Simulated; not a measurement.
**GeNH2 (doublet): correlated methods under varied settings**

Aim: run GeNH2 (doublet) at one geometry under a spread of methods and options, and see what each costs and gives.

Program: an electronic-structure code, Gaussian basis. Level of theory: the settings change from run to run. These are calculated values, not measurements.

21 further runs of the same task are left out: 1 for a known fault of the program, 7 that didn't finish, 13 set aside as unsound or not needed.

## 1. The geometry

The geometry is a PBE0/def2-TZVP stationary point (not a proven minimum) of the parent state, kept for this charge and spin. No spin-orbit coupling is included. The filled d shell of Ge may be among the frozen orbitals whatever the setting's name suggests; the logs give the count.

4 atoms, charge 0, spin multiplicity 2.

Atoms are counted from 1 here; the program's logs count them from 0.

Bond lengths: Ge1–N2 1.945 Å, Ge1–H3 1.555 Å, Ge1–H4 1.555 Å. Angles: N2–Ge1–H3 106.3°, N2–Ge1–H4 106.3°, H3–Ge1–H4 108.1°.

## 2. CCSD on ROHF/cc-pVDZ

File in.yaml:

```yaml
crystal:
  periodic: [false, false, false]
  atoms:
    - {symbol: Ge, position_ang: [-0.034571, 0.000000, 0.295847]}
    - {symbol: N, position_ang: [0.072436, 0.000001, -1.645848]}
    - {symbol: H, position_ang: [0.742421, -1.258240, 0.775123]}
    - {symbol: H, position_ang: [0.742420, 1.258240, 0.775124]}
basis:
  gaussian: {orbitals: cc-pVDZ}
magnetization: {spin_polarized: false, initial_magnetization: 1}
correlation: {method: ccsd, electrons: outside_noble_gas}
scf: {lower_state_search: off}
```

Launch:

```sh
$ dft run in.yaml --threads 1 --pin off --events-out ev --progress --plain --max-ram 2393MiB
```

The log of the run:

```text
Functional definition: HF
  name "HF"
  cite "Fock, Z. Phys. 61, 126 (1930) doi:10.1007/BF01340294"
  parent pbe
  exchange = exact_x
  correlation = 0
these checks for a lower state are left out or cut short: stability, starts, cluster_reference, orbital_swaps, neighbouring_geometries, increment
549 factors; integrals over basis functions are off by at most 9.3e-4 eV
mean field evaluation 1: about -57977.6233 eV, gradient 2.9e1 eV
mean field evaluation 2: about -57977.6253 eV, gradient 2.9e1 eV
mean field evaluation 4: about -57980.6742 eV, gradient 1.0e1 eV
mean field evaluation 8: about -57981.4274 eV, gradient 9.8e-1 eV
mean field -57981.43451942 eV, -2130.7784173606 hartree, gradient 5.1e-6 eV, S^2 0.750000; 0 other end points of the search recorded, 0 dependent functions left out
15 core orbitals not correlated: weight in the atoms' cores, before any rotation towards them, 0.999 or more for the frozen orbitals, at most 0.001 for the correlated occupied ones
reference -57981.43451942 eV, -2130.7784173606 hartree; 6, 5 occupied and 30, 31 virtual orbitals, 549 factors
second order -6.61754837 eV of doubles, -0.08008147 eV of singles
cycle   1  -7.08328737 eV  change   -4.2e-1 eV  update   1.3e-1
cycle   2  -7.53566813 eV  change   -4.5e-1 eV  update   6.3e-2
cycle   3  -7.76738592 eV  change   -2.3e-1 eV  update   4.5e-2
cycle   4  -7.79322528 eV  change   -2.6e-2 eV  update   2.5e-2
cycle   5  -7.82720615 eV  change   -3.4e-2 eV  update   1.8e-2
cycle   6  -7.85778359 eV  change   -3.1e-2 eV  update   1.3e-2
cycle   7  -7.86920206 eV  change   -1.1e-2 eV  update   7.1e-3
cycle   8  -7.87787582 eV  change   -8.7e-3 eV  update   4.7e-3
cycle   9  -7.87689806 eV  change    9.8e-4 eV  update   3.5e-3
cycle  10  -7.88233486 eV  change   -5.4e-3 eV  update   2.4e-3
cycle  11  -7.88328559 eV  change   -9.5e-4 eV  update   1.5e-3
cycle  12  -7.88480604 eV  change   -1.5e-3 eV  update   9.6e-4
cycle  13  -7.88582467 eV  change   -1.0e-3 eV  update   5.4e-4
cycle  14  -7.88541325 eV  change    4.1e-4 eV  update   3.1e-4
cycle  15  -7.88541402 eV  change   -7.7e-7 eV  update   1.7e-4
cycle  16  -7.88513307 eV  change    2.8e-4 eV  update   9.0e-5
cycle  17  -7.88506379 eV  change    6.9e-5 eV  update   4.5e-5
cycle  18  -7.88504728 eV  change    1.7e-5 eV  update   2.5e-5
cycle  19  -7.88503188 eV  change    1.5e-5 eV  update   1.6e-5
cycle  20  -7.88504042 eV  change   -8.5e-6 eV  update   1.1e-5
WARN: these amplitudes may be one of several solutions (largest doubles amplitude 0.26, level shift 0.15 eV)
Total energy: -57989.31955984 eV, -2131.0681872515 hartree
Checks for a lower state left out: stability, starts, cluster_reference, orbital_swaps, neighbouring_geometries, increment
```

Wall time 2.8 s (1 thread of Intel Xeon at 2.50GHz, shared host).

From the report: correlation -7.8850 eV; T1 0.087; largest double amplitude 0.26. The report flags that the cluster equations may have other roots.

## 3. MP2 on UHF/cc-pVDZ

Edit in.yaml of step 2 so:

```diff
@@ -9,4 +9,3 @@
   gaussian: {orbitals: cc-pVDZ}
-magnetization: {spin_polarized: false, initial_magnetization: 1}
-correlation: {method: ccsd, electrons: outside_noble_gas}
-scf: {lower_state_search: off}
+magnetization: {spin_polarized: true, initial_magnetization: 1}
+correlation: {method: mp2, electrons: outside_noble_gas}
```

Launched as before.

The log of the run:

```text
Functional definition: HF
  name "HF"
  cite "Fock, Z. Phys. 61, 126 (1930) doi:10.1007/BF01340294"
  parent pbe
  exchange = exact_x
  correlation = 0
549 factors; integrals over basis functions are off by at most 9.3e-4 eV
mean field evaluation 1: about -57977.8952 eV, gradient 2.2e1 eV
mean field evaluation 2: about -57977.8973 eV, gradient 2.2e1 eV
mean field evaluation 4: about -57981.5019 eV, gradient 3.5e0 eV
mean field evaluation 8: about -57981.5257 eV, gradient 1.1e0 eV
mean field evaluation 16: about -57983.4821 eV, gradient 1.2e-5 eV
mean field evaluation 32: about -57971.6308 eV, gradient 2.5e1 eV
mean field evaluation 64: about -57982.1370 eV, gradient 4.6e0 eV
mean field evaluation 96: about -57980.1731 eV, gradient 3.9e0 eV
mean field evaluation 128: about -57981.5240 eV, gradient 9.3e-4 eV
mean field -57983.48210832 eV, -2130.8536648650 hartree, gradient 2.2e-6 eV, S^2 1.679840; 11 other end points of the search recorded, 0 dependent functions left out
15 core orbitals not correlated: weight in the atoms' cores, before any rotation towards them, 0.998 or more for the frozen orbitals, at most 0.002 for the correlated occupied ones
reference -57983.48210832 eV, -2130.8536648650 hartree; 6, 5 occupied and 30, 31 virtual orbitals, 549 factors
second order -4.86201680 eV of doubles, -0.00000000 eV of singles
Total energy: -57988.34412512 eV, -2131.0323406869 hartree
```

It took 11 s on 1 thread of Intel Xeon at 2.50GHz, shared host.

From the report: ⟨S²⟩ of the determinant 1.680 (pure doublet: 0.75). The determinant is far from a pure spin state, so its energy mixes those of several spin states (harmless only where they are near-degenerate, as at dissociation).

## 4. HF/6-31G

Edit in.yaml of step 3 so:

```diff
@@ -8,4 +8,5 @@
 basis:
-  gaussian: {orbitals: cc-pVDZ}
+  gaussian: {orbitals: 6-31G}
 magnetization: {spin_polarized: true, initial_magnetization: 1}
-correlation: {method: mp2, electrons: outside_noble_gas}
+hamiltonian: {xc: hf, pseudopotentials: {relativity: none}}
+output: {orbitals: {seedname: orbitals}}
```

Same command.

The log of the run:

```text
Functional definition: HF
  name "HF"
  cite "Fock, Z. Phys. 61, 126 (1930) doi:10.1007/BF01340294"
  parent pbe
  exchange = exact_x
  correlation = 0
446 factors; integrals over basis functions are off by at most 4.3e-4 eV
mean field evaluation 1: about -57968.4129 eV, gradient 2.2e1 eV
mean field evaluation 2: about -57968.4472 eV, gradient 2.3e1 eV
mean field evaluation 4: about -57972.3925 eV, gradient 3.5e0 eV
mean field evaluation 8: about -57972.3723 eV, gradient 1.1e0 eV
mean field evaluation 16: about -57974.3805 eV, gradient 7.0e-3 eV
mean field evaluation 32: about -57962.7358 eV, gradient 2.4e1 eV
mean field evaluation 64: about -57969.2351 eV, gradient 9.1e0 eV
mean field evaluation 96: about -57971.0219 eV, gradient 2.7e0 eV
mean field evaluation 128: about -57971.9966 eV, gradient 6.8e-1 eV
mean field evaluation 160: about -57972.3980 eV, gradient 6.4e-2 eV
mean field -57974.38050068 eV, -2130.5191869535 hartree, gradient 6.3e-5 eV, S^2 1.685100; 6 other end points of the search recorded, 0 dependent functions left out
reference -57974.38050068 eV, -2130.5191869535 hartree; 21, 20 occupied and 21, 22 virtual orbitals, 446 factors
Total energy: -57974.38050068 eV, -2130.5191869535 hartree
```

Wall time 4.8 s (1 thread of Intel Xeon at 2.50GHz, shared host).

From the report: ⟨S²⟩ of the determinant 1.685 (pure doublet: 0.75). The determinant is far from a pure spin state, so its energy mixes those of several spin states (harmless only where they are near-degenerate, as at dissociation).

## 5. CCSD(T) on ROHF/def2-SVP

File in.yaml:

```yaml
crystal:
  periodic: [false, false, false]
  atoms:
    - {symbol: Ge, position_ang: [-0.034571, 0.000000, 0.295847]}
    - {symbol: N, position_ang: [0.072436, 0.000001, -1.645848]}
    - {symbol: H, position_ang: [0.742421, -1.258240, 0.775123]}
    - {symbol: H, position_ang: [0.742420, 1.258240, 0.775124]}
basis:
  gaussian: {orbitals: def2-SVP}
magnetization: {spin_polarized: false, initial_magnetization: 1}
correlation: {method: ccsd_t, electrons: valence}
scf: {omitted_lower_state_checks: [cluster_reference]}
```

The command is unchanged.

The log of the run:

```text
Functional definition: HF
  name "HF"
  cite "Fock, Z. Phys. 61, 126 (1930) doi:10.1007/BF01340294"
  parent pbe
  exchange = exact_x
  correlation = 0
these checks for a lower state are left out or cut short: cluster_reference
558 factors; integrals over basis functions are off by at most 1.4e-3 eV
mean field evaluation 1: about -57969.6650 eV, gradient 3.0e1 eV
mean field evaluation 2: about -57969.6663 eV, gradient 3.0e1 eV
mean field evaluation 4: about -57972.9115 eV, gradient 1.1e1 eV
mean field evaluation 8: about -57973.6711 eV, gradient 1.0e0 eV
mean field evaluation 16: about -57963.4866 eV, gradient 1.1e1 eV
mean field evaluation 32: about -57973.6800 eV, gradient 3.3e-2 eV
mean field evaluation 64: about -57972.8579 eV, gradient 4.0e-3 eV
mean field evaluation 96: about -57972.8505 eV, gradient 3.6e-1 eV
mean field evaluation 128: about -57966.2258 eV, gradient 4.5e1 eV
mean field -57973.68003818 eV, -2130.4934454312 hartree, gradient 4.2e-6 eV, S^2 0.750000; 11 other end points of the search recorded, 0 dependent functions left out
10 core orbitals not correlated: weight in the atoms' cores, before any rotation towards them, 1.000 or more for the frozen orbitals, at most 0.000 for the correlated occupied ones
reference -57973.68003818 eV, -2130.4934454312 hartree; 11, 10 occupied and 35, 36 virtual orbitals, 558 factors
second order -10.29177978 eV of doubles, -0.07883999 eV of singles
cycle   1  -10.27699686 eV  change    3.0e-2 eV  update   1.4e-1
cycle   2  -10.85201694 eV  change   -5.8e-1 eV  update   6.4e-2
cycle   3  -11.09004434 eV  change   -2.4e-1 eV  update   4.6e-2
cycle   4  -11.10651094 eV  change   -1.6e-2 eV  update   2.6e-2
cycle   5  -11.15055180 eV  change   -4.4e-2 eV  update   1.9e-2
cycle   6  -11.18184061 eV  change   -3.1e-2 eV  update   1.3e-2
cycle   7  -11.19211227 eV  change   -1.0e-2 eV  update   7.4e-3
cycle   8  -11.20116844 eV  change   -9.1e-3 eV  update   4.8e-3
cycle   9  -11.20122681 eV  change   -5.8e-5 eV  update   3.6e-3
cycle  10  -11.20522977 eV  change   -4.0e-3 eV  update   2.6e-3
cycle  11  -11.20752428 eV  change   -2.3e-3 eV  update   1.7e-3
cycle  12  -11.20872950 eV  change   -1.2e-3 eV  update   1.0e-3
cycle  13  -11.20989945 eV  change   -1.2e-3 eV  update   5.8e-4
cycle  14  -11.20961869 eV  change    2.8e-4 eV  update   3.4e-4
cycle  15  -11.20961035 eV  change    8.3e-6 eV  update   1.8e-4
cycle  16  -11.20943338 eV  change    1.8e-4 eV  update   9.7e-5
cycle  17  -11.20933249 eV  change    1.0e-4 eV  update   5.7e-5
cycle  18  -11.20926339 eV  change    6.9e-5 eV  update   3.2e-5
cycle  19  -11.20923099 eV  change    3.2e-5 eV  update   1.7e-5
cycle  20  -11.20922448 eV  change    6.5e-6 eV  update   1.1e-5
perturbative correction -0.52982828 eV, -0.0194708302 hartree
WARN: these amplitudes may be one of several solutions (largest doubles amplitude 0.25, level shift 0.22 eV)
Total energy: -57985.41909094 eV, -2130.9248476633 hartree
Checks for a lower state left out: cluster_reference
```

Wall time 19 s (1 thread of Intel Xeon at 2.50GHz, shared host).

From the report: correlation -11.7391 eV; T1 0.064; largest double amplitude 0.25. The report flags that the cluster equations may have other roots.

## 6. CCSD/cc-pVDZ

Edit in.yaml of step 5 so:

```diff
@@ -8,5 +8,7 @@
 basis:
-  gaussian: {orbitals: def2-SVP}
+  gaussian: {orbitals: cc-pVDZ, fitting: {mean_field: def2-universal-jkfit}}
 magnetization: {spin_polarized: false, initial_magnetization: 1}
-correlation: {method: ccsd_t, electrons: valence}
-scf: {omitted_lower_state_checks: [cluster_reference]}
+hamiltonian: {xc: {name: r2SCAN}}
+correlation: {method: ccsd, electrons: valence, diis_vectors: 1}
+accuracy: high
+scf: {lower_state_search: light}
```

Same command.

The log of the run:

```text
Functional definition: r2SCAN
  name "r2SCAN"
  cite "Furness, Kaplan, Ning, Perdew & Sun, J. Phys. Chem. Lett. 11, 8208 (2020) doi:10.1021/acs.jpclett.0c02405"
  cite "Furness, Kaplan, Ning, Perdew & Sun, J. Phys. Chem. Lett. 11, 9248 (2020) doi:10.1021/acs.jpclett.0c03077"
  parent r2scan
  parameter k0 = 0.174
  parameter k1 = 0.065
  parameter a1 = 4.9479
  exchange = r2scan_x(k0 = k0, k1 = k1, a1 = a1)
  correlation = r2scan_c
379 factors; integrals over basis functions are off by at most 3.8e-1 eV
mean field evaluation 1: about -58026.9603 eV, gradient 4.8e1 eV
mean field evaluation 2: about -58026.9644 eV, gradient 4.8e1 eV
mean field evaluation 4: about -58032.4032 eV, gradient 2.1e1 eV
mean field evaluation 8: about -58034.2406 eV, gradient 2.7e-2 eV
mean field evaluation 16: about -58034.2419 eV, gradient 4.2e-5 eV
mean field evaluation 32: about -58027.7519 eV, gradient 1.4e1 eV
mean field evaluation 64: about -58034.2402 eV, gradient 9.3e-2 eV
mean field -58034.24190161 eV, -2132.7190528622 hartree, gradient 2.7e-8 eV, S^2 0.750000; 3 other end points of the search recorded, 0 dependent functions left out
unrestricted determinant -57983.48080111 eV, -2130.8536168258 hartree, S^2 1.6798
10 core orbitals not correlated: weight in the atoms' cores, before any rotation towards them, 1.000 or more for the frozen orbitals, at most 0.000 for the correlated occupied ones
reference -57980.59590952 eV, -2130.7475990155 hartree; 11, 10 occupied and 30, 31 virtual orbitals, 379 factors
second order -8.35220084 eV of doubles, -0.65803559 eV of singles
cycle   1  -8.34983306 eV  change    7.3e-2 eV  update   1.1e-1
cycle   2  -8.79283421 eV  change   -4.4e-1 eV  update   5.6e-2
cycle   3  -8.88270216 eV  change   -9.0e-2 eV  update   3.6e-2
cycle   4  -9.04428729 eV  change   -1.6e-1 eV  update   2.7e-2
cycle   5  -9.04203307 eV  change    2.3e-3 eV  update   2.0e-2
cycle   6  -9.08642181 eV  change   -4.4e-2 eV  update   1.6e-2
cycle   7  -9.08402277 eV  change    2.4e-3 eV  update   1.3e-2
cycle   8  -9.11872298 eV  change   -3.5e-2 eV  update   1.0e-2
cycle   9  -9.11362271 eV  change    5.1e-3 eV  update   7.9e-3
cycle  10  -9.12945343 eV  change   -1.6e-2 eV  update   6.2e-3
cycle  11  -9.12526599 eV  change    4.2e-3 eV  update   5.1e-3
cycle  12  -9.13390458 eV  change   -8.6e-3 eV  update   4.4e-3
cycle  13  -9.13218953 eV  change    1.7e-3 eV  update   3.8e-3
cycle  14  -9.14019595 eV  change   -8.0e-3 eV  update   3.2e-3
cycle  15  -9.13874422 eV  change    1.5e-3 eV  update   2.6e-3
cycle  16  -9.14381177 eV  change   -5.1e-3 eV  update   2.2e-3
cycle  17  -9.14264511 eV  change    1.2e-3 eV  update   1.8e-3
cycle  18  -9.14562839 eV  change   -3.0e-3 eV  update   1.6e-3
cycle  19  -9.14507177 eV  change    5.6e-4 eV  update   1.4e-3
cycle  20  -9.14774958 eV  change   -2.7e-3 eV  update   1.2e-3
cycle  21  -9.14725354 eV  change    5.0e-4 eV  update   9.9e-4
cycle  22  -9.14903339 eV  change   -1.8e-3 eV  update   8.3e-4
cycle  23  -9.14862450 eV  change    4.1e-4 eV  update   6.9e-4
cycle  24  -9.14961943 eV  change   -9.9e-4 eV  update   6.1e-4
cycle  25  -9.14946739 eV  change    1.5e-4 eV  update   5.3e-4
cycle  26  -9.15033321 eV  change   -8.7e-4 eV  update   4.7e-4
cycle  27  -9.15024267 eV  change    9.1e-5 eV  update   3.9e-4
cycle  28  -9.15082936 eV  change   -5.9e-4 eV  update   3.4e-4
cycle  29  -9.15075262 eV  change    7.7e-5 eV  update   2.9e-4
cycle  30  -9.15107312 eV  change   -3.2e-4 eV  update   2.6e-4
cycle  31  -9.15107881 eV  change   -5.7e-6 eV  update   2.2e-4
cycle  32  -9.15136056 eV  change   -2.8e-4 eV  update   2.0e-4
cycle  33  -9.15138442 eV  change   -2.4e-5 eV  update   1.7e-4
cycle  34  -9.15156827 eV  change   -1.8e-4 eV  update   1.5e-4
cycle  35  -9.15157646 eV  change   -8.2e-6 eV  update   1.3e-4
cycle  36  -9.15168341 eV  change   -1.1e-4 eV  update   1.1e-4
cycle  37  -9.15171496 eV  change   -3.2e-5 eV  update   1.0e-4
cycle  38  -9.15181787 eV  change   -1.0e-4 eV  update   9.0e-5
cycle  39  -9.15184530 eV  change   -2.7e-5 eV  update   7.6e-5
cycle  40  -9.15190774 eV  change   -6.2e-5 eV  update   6.6e-5
cycle  41  -9.15192431 eV  change   -1.7e-5 eV  update   5.8e-5
cycle  42  -9.15196424 eV  change   -4.0e-5 eV  update   5.2e-5
cycle  43  -9.15198652 eV  change   -2.2e-5 eV  update   4.6e-5
cycle  44  -9.15202524 eV  change   -3.9e-5 eV  update   4.1e-5
cycle  45  -9.15204552 eV  change   -2.0e-5 eV  update   3.5e-5
cycle  46  -9.15206525 eV  change   -2.0e-5 eV  update   3.0e-5
cycle  47  -9.15207756 eV  change   -1.2e-5 eV  update   2.7e-5
cycle  48  -9.15209300 eV  change   -1.5e-5 eV  update   2.4e-5
cycle  49  -9.15210722 eV  change   -1.4e-5 eV  update   2.1e-5
cycle  50  -9.15212364 eV  change   -1.6e-5 eV  update   1.9e-5
cycle  51  -9.15213274 eV  change   -9.1e-6 eV  update   1.6e-5
cycle  52  -9.15214162 eV  change   -8.9e-6 eV  update   1.4e-5
cycle  53  -9.15214739 eV  change   -5.8e-6 eV  update   1.2e-5
cycle  54  -9.15215414 eV  change   -6.8e-6 eV  update   1.1e-5
cycle  55  -9.15216160 eV  change   -7.5e-6 eV  update   9.7e-6
cycle  56  -9.15216843 eV  change   -6.8e-6 eV  update   8.5e-6
cycle  57  -9.15217321 eV  change   -4.8e-6 eV  update   7.2e-6
cycle  58  -9.15217630 eV  change   -3.1e-6 eV  update   6.4e-6
cycle  59  -9.15217954 eV  change   -3.2e-6 eV  update   5.7e-6
cycle  60  -9.15218334 eV  change   -3.8e-6 eV  update   5.1e-6
cycle  61  -9.15218590 eV  change   -2.6e-6 eV  update   4.5e-6
cycle  62  -9.15218969 eV  change   -3.8e-6 eV  update   3.8e-6
cycle  63  -9.15219096 eV  change   -1.3e-6 eV  update   3.2e-6
cycle  64  -9.15219291 eV  change   -1.9e-6 eV  update   2.8e-6
cycle  65  -9.15219431 eV  change   -1.4e-6 eV  update   2.5e-6
cycle  66  -9.15219618 eV  change   -1.9e-6 eV  update   2.2e-6
cycle  67  -9.15219658 eV  change   -4.0e-7 eV  update   2.0e-6
cycle  68  -9.15219881 eV  change   -2.2e-6 eV  update   1.7e-6
cycle  69  -9.15219881 eV  change    3.2e-9 eV  update   1.5e-6
cycle  70  -9.15220049 eV  change   -1.7e-6 eV  update   1.3e-6
cycle  71  -9.15220081 eV  change   -3.2e-7 eV  update   1.1e-6
cycle  72  -9.15220213 eV  change   -1.3e-6 eV  update   9.7e-7
cycle  73  -9.15220161 eV  change    5.2e-7 eV  update   8.4e-7
cycle  74  -9.15220265 eV  change   -1.0e-6 eV  update   7.5e-7
cycle  75  -9.15220255 eV  change    9.8e-8 eV  update   6.7e-7
cycle  76  -9.15220321 eV  change   -6.6e-7 eV  update   6.0e-7
cycle  77  -9.15220400 eV  change   -7.9e-7 eV  update   4.9e-7
cycle  78  -9.15220357 eV  change    4.3e-7 eV  update   4.9e-7
cycle  79  -9.15220403 eV  change   -4.6e-7 eV  update   4.5e-7
cycle  80  -9.15220413 eV  change   -1.0e-7 eV  update   4.1e-7
cycle  81  -9.15220535 eV  change   -1.2e-6 eV  update   3.4e-7
cycle  82  -9.15220552 eV  change   -1.7e-7 eV  update   2.0e-7
cycle  83  -9.15220591 eV  change   -3.9e-7 eV  update   1.0e-7
cycle  84  -9.15220581 eV  change    1.0e-7 eV  update   6.3e-8
cycle  85  -9.15220586 eV  change   -5.1e-8 eV  update   5.5e-8
cycle  86  -9.15220587 eV  change   -1.2e-8 eV  update   4.9e-8
cycle  87  -9.15220596 eV  change   -9.2e-8 eV  update   4.4e-8
cycle  88  -9.15220598 eV  change   -1.7e-8 eV  update   3.3e-8
cycle  89  -9.15220601 eV  change   -3.6e-8 eV  update   2.6e-8
cycle  90  -9.15220601 eV  change  -7.9e-10 eV  update   2.2e-8
cycle  91  -9.15220603 eV  change   -1.5e-8 eV  update   1.9e-8
cycle  92  -9.15220604 eV  change   -7.7e-9 eV  update   1.8e-8
cycle  93  -9.15220606 eV  change   -1.9e-8 eV  update   1.5e-8
cycle  94  -9.15220606 eV  change   -7.2e-9 eV  update   1.3e-8
cycle  95  -9.15220607 eV  change   -9.4e-9 eV  update   1.1e-8
cycle  96  -9.15220608 eV  change   -2.5e-9 eV  update   9.5e-9
cycle  97  -9.15220608 eV  change   -5.6e-9 eV  update   8.6e-9
cycle  98  -9.15220609 eV  change   -4.7e-9 eV  update   7.8e-9
cycle  99  -9.15220609 eV  change   -7.4e-9 eV  update   6.7e-9
cycle 100  -9.15220610 eV  change   -3.6e-9 eV  update   5.6e-9
cycle 101  -9.15220610 eV  change   -3.1e-9 eV  update   4.7e-9
cycle 102  -9.15220610 eV  change   -1.5e-9 eV  update   4.2e-9
cycle 103  -9.15220610 eV  change   -2.4e-9 eV  update   3.8e-9
cycle 104  -9.15220611 eV  change   -2.6e-9 eV  update   3.4e-9
cycle 105  -9.15220611 eV  change   -2.9e-9 eV  update   2.9e-9
cycle 106  -9.15220611 eV  change   -1.5e-9 eV  update   2.4e-9
cycle 107  -9.15220611 eV  change   -1.1e-9 eV  update   2.1e-9
cycle 108  -9.15220611 eV  change  -8.0e-10 eV  update   1.9e-9
cycle 109  -9.15220611 eV  change   -1.1e-9 eV  update   1.7e-9
cycle 110  -9.15220611 eV  change   -1.3e-9 eV  update   1.5e-9
WARN: the results are in doubt because among natural orbitals full CI differs from the method by -0.093 eV
Total energy: -57989.74811564 eV, -2131.0839363866 hartree
In doubt: among natural orbitals full CI differs from the method by -0.093 eV
```

Wall time 29 s (1 thread of Intel Xeon at 2.50GHz, shared host).

From the report: correlation -9.1522 eV; T1 0.056; largest double amplitude 0.25. The orbitals are Kohn-Sham ones, so correlation energy and T1 don't compare with those on Hartree-Fock orbitals. The program marks this result as in doubt; its last lines say why.

(Part 1 of 2 ends here.)
